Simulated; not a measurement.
# NiTe2 (P-3m1): local probes and further properties

Aim: for NiTe2 (P-3m1) in the cell below, make these runs: field gradients and densities at the nuclei; the cell as listed in the source, atoms relaxed.

Computed with an electronic-structure code (DFT PBE, scalar-relativistic, plane waves, PAW, unless a step's input says otherwise).

The runs add the D3(BJ) dispersion term to the functional named.

### Step 1. Starting point

Symmetry: P-3m1, No. 164, trigonal system. Conventional cell: a = 3.837 Å, b = 3.837 Å, c = 5.136 Å, α = 90.00°, β = 90.00°, γ = 120.00°. Ni (site symmetry -3m) is surrounded by 6 Te at 2.57 Å. Te (site symmetry 3m) is surrounded by 3 Ni at 2.57 Å.

As a file:

```cif
data_structure
_symmetry_space_group_name_H-M 'P-3m1'
_symmetry_Int_Tables_number 164
_cell_length_a 3.8372
_cell_length_b 3.8372
_cell_length_c 5.1357
_cell_angle_alpha 90.000
_cell_angle_beta 90.000
_cell_angle_gamma 120.000
_cell_volume 65.49
loop_
_atom_site_label
_atom_site_type_symbol
_atom_site_symmetry_multiplicity
_atom_site_Wyckoff_symbol
_atom_site_fract_x
_atom_site_fract_y
_atom_site_fract_z
_atom_site_occupancy
Ni1 Ni 1 a 0.00000 0.00000 0.00000 1
Te1 Te 2 d 0.33333 0.66667 0.25545 1
```

This cell comes from an earlier session at PBE: 21.830 Å³/atom at 0.00 GPa, on a 10×10×6 mesh.

### Step 2. Field gradients and densities at the nuclei

The input, input.yaml:

```yaml
crystal:
  lattice:
    - [3.8372493392, 0.0, 0.0]
    - [-1.9186246696, 3.3231554084, 0.0]
    - [0.0, 0.0, 5.1357201484]
  atoms:
    - { symbol: Ni, position: [0.0, 0.0, 0.0] }
    - { symbol: Te, position: [0.3333333333, 0.6666666667, 0.2554467383] }
    - { symbol: Te, position: [0.6666666667, 0.3333333333, 0.7445532617] }
basis:
  ecutwfc: 420
  ecutrho_ratio: 4
kpoints:
  mp_grid: { grid: [10, 10, 6] }
hamiltonian:
  xc: pbe
  dispersion: d3bj
scf:
  occupations: { method: gaussian, width: 0.05 }
output:
  forces: true
  stress: true
  eigenvalues: true
  efg: { contact_densities: true, quadrupole_moments_barn: { Ni: 0.162 } }
```

Command:

```sh
dft run input.yaml --threads 4 --pin off --max-ram 10240MiB --backend cpu --events-out ev --progress --plain --runs-dir out
```

The program printed, shortened:

```text
Warning: RAYON_NUM_THREADS=4 ignored (pool sized by the plan → 4); use --threads N
Te: output.efg is read without spin–orbit coupling, which moves field gradients at and beside such atoms by some per cent and up to a factor of two; PAW files take it under magnetization.noncollinear and magnetization.spin_orbit
[...]
Pseudopotentials: kind: paw
Pseudopotential: Ni, paw, valence charge 18, recommended cutoff 420 eV (normal), Ni.paw
Pseudopotential: Te, paw, valence charge 16, recommended cutoff 420 eV (normal), Te.paw
Functional definition: PBE
[...]
Crystal: 3 atoms, lattice volume = 65.490 Å³
Basis set: ecut = 420 eV, 1277 PW (Γ), exchange–correlation on 54×54×72 points (8 copies of the dense FFT grid, shifted against one another)
Bands: 30, of which v1, the nominal top of the filled ones, is band 25 counted from 1 (24 counted from 0)
Symmetry: 12 space group operations
Space group: P-3m1 (ITA 164), of the structure as read, at distance tolerance 4.0e-5 Å
k-points: 72 of 600
[...]
SCF iter   1: F=—  HF=-19801.767801 eV  |F-HF|=—  |Δ(HF+E_count)|=         —  Δρ=3.83e-3  dr2=6.83e-3  ethr=1.77e-3  ⟨swp⟩=6.3  Hψ=9203  notcnv=0
[...]
SCF iter   7: F=-19801.767695 eV  HF=-19801.767695 eV  |F-HF|=9.35e-9  |Δ(HF+E_count)|=   4.56e-8  Δρ=6.88e-6  dr2=6.55e-8  ethr=2.00e-10  ⟨swp⟩=8.2  Hψ=10119  notcnv=0
[...]
SCF converged after 7 iterations
Free energy (F): -19801.767695 eV
[...]
E sigma→0 (E₀):  -19801.766564 eV
Entropy (-TS):   -0.002262 eV (-0.754 meV/atom)
Fermi energy:    13.068608 eV
[...]
--- Forces (eV/Å), atoms counted from 1 ---
  atom   1  Ni     0.00000000     0.00000000     0.00000000
  atom   2  Te    -0.00000000     0.00000000    -0.00475170
  atom   3  Te     0.00000000    -0.00000000     0.00475170
[...]
--- Stress (GPa, compression-positive) ---
       -0.000394      -0.000000      -0.000000
       -0.000000      -0.000394       0.000000
       -0.000000       0.000000      -0.008529
  P = ⅓ Tr σ = -0.0031 GPa (-0.031 kbar)
--- PAW observables at the nuclei: V_zz in 10²¹ V/m², potentials from the cell's mean, atoms counted from 1 ---
  atom   1  Ni V_zz =    +1.068032   η = 0.0000   by run symmetry: allowed   C_q = +4.1836 MHz
            electrostatic potential = -3572.485309 V   contact ρ = 130401.025320 e/Å³
  atom   2  Te V_zz =    +8.338734   η = 0.0000   by run symmetry: allowed
            electrostatic potential = -8651.495771 V   contact ρ = 1468757.846421 e/Å³
  atom   3  Te V_zz =    +8.338734   η = 0.0000   by run symmetry: allowed
            electrostatic potential = -8651.495771 V   contact ρ = 1468757.846421 e/Å³
--- Band table (eV; the first three rows and the last of 72) ---
[...]
```

Wall time 2 s (4 threads of Intel Xeon Platinum 8559C (Emerald Rapids), shared host); peak memory 0.54 GiB.

In short: volume 21.830 Å³/atom, pressure 0.00 GPa, a metal on this mesh.

| site | Vzz (10²¹ V/m²) | η | isotope | CQ (MHz) |
| --- | --- | --- | --- | --- |
| Ni1 | 1.068 | 0.00 | 61Ni | 4.18 |
| Te2 | 8.339 | 0.00 | - | - |
| Te3 | 8.339 | 0.00 | - | - |

### Step 3. The cell as listed in the source

Edit input.yaml of step 2 so:

```diff
@@ -2,5 +2,5 @@
   lattice:
-    - [3.8372493392, 0.0, 0.0]
-    - [-1.9186246696, 3.3231554084, 0.0]
-    - [0.0, 0.0, 5.1357201484]
+    - [3.861, 0.0, 0.0]
+    - [-1.9305, 3.343724084, 0.0]
+    - [0.0, 0.0, 5.297]
   atoms:
@@ -23,2 +23,6 @@
   eigenvalues: true
+  populations: true
   efg: { contact_densities: true, quadrupole_moments_barn: { Ni: 0.162 } }
+relax:
+  f_tol: 0.01
+  max_steps: 40
```

Command:

```sh
dft run input.yaml --threads 4 --pin off --max-ram 10240MiB --backend cpu --events-out ev --progress --plain --runs-dir out
```

The program printed, shortened:

```text
Warning: output.stress: scf.convergence.dr2_threshold = 1e-7 eV (the SCF's general default) is looser than the 3e-10 eV advised for a printed stress (1e-10 eV for each atom of the cell: 3). What an SCF threshold leaves in a stress goes as its square root, and in the free energy as the [...]
Warning: RAYON_NUM_THREADS=4 ignored (pool sized by the plan → 4); use --threads N
Te: output.efg is read without spin–orbit coupling, which moves field gradients at and beside such atoms by some per cent and up to a factor of two; PAW files take it under magnetization.noncollinear and magnetization.spin_orbit
[...]
[... 4 set-up lines as earlier in the session ...]
[...]
Crystal: 3 atoms, lattice volume = 68.385 Å³
Basis set: ecut = 420 eV, 1325 PW (Γ), exchange–correlation on 54×54×72 points (8 copies of the dense FFT grid, shifted against one another)
[...]
  atom   1  Ni V_zz =    +1.053665   η = 0.0000   by run symmetry: allowed   C_q = +4.1274 MHz
            electrostatic potential = -3571.624655 V   contact ρ = 130400.375587 e/Å³
  atom   2  Te V_zz =    +8.366317   η = 0.0000   by run symmetry: allowed
            electrostatic potential = -8650.662245 V   contact ρ = 1468758.454451 e/Å³
  atom   3  Te V_zz =    +8.366317   η = 0.0000   by run symmetry: allowed
            electrostatic potential = -8650.662245 V   contact ρ = 1468758.454451 e/Å³
--- Band table (eV; the first three rows and the last of 72) ---
[...]
--- Relaxed structure (4 steps of the walk, 3 accepted, 0 SCFs on fresh bases) ---
  F+E_penalty+E_count = -19801.74280993 eV   max|allowed force component| = 1.101e-3 eV/Å
  atoms:
    - { symbol: Ni, position: [-4.884667801944063e-36, -9.249735234707373e-36, 0.0] }
    - { symbol: Te, position: [0.33333333333333337, 0.6666666666666667, 0.24927976925861967] }
    - { symbol: Te, position: [0.6666666666666667, 0.33333333333333337, 0.7507202307413803] }
--- Löwdin populations: 3 sites ---
  site symbol       q [e]
     0     Ni     17.5803
     1     Te     16.0534
     2     Te     16.0534
  spilling = 0.006260 (of n_electrons = 50.000000)
```

Wall time 6.4 s (4 threads of Intel Xeon Platinum 8559C (Emerald Rapids), shared host); peak memory 0.6 GiB.

Relaxation path:

| step | energy from step 1 (meV/atom) | largest force component (eV/Å) |
| --- | --- | --- |
| 1 | 0.0 | 0.290 |
| 2 | 2.9 | 0.410 |
| 3 | -3.1 | 0.016 |
| 4 | -3.1 | 0.001 |

Step 1 is the start. Step 2 was tried and not accepted.

Result: volume 22.795 Å³/atom, pressure -2.34 GPa, no gap.

| site | Vzz (10²¹ V/m²) | η | isotope | CQ (MHz) |
| --- | --- | --- | --- | --- |
| Ni1 | 1.054 | 0.00 | 61Ni | 4.13 |
| Te2 | 8.366 | 0.00 | - | - |
| Te3 | 8.366 | 0.00 | - | - |

### Step 4. Outcome

```
                            quantity                    value
              largest field gradient  8.34 × 10²¹ V/m² at Te2
largest field gradient (listed cell)  8.37 × 10²¹ V/m² at Te2
         pressure at the listed cell                 -2.3 GPa
```

**Reading.** At the listed cell this level shows -2.3 GPa: it wants a smaller volume, 21.83 against 22.79 Å³/atom. Spin polarisation wasn't allowed in this run. Spin–orbit coupling is left out, and it can open a gap where p bands of these elements cross.
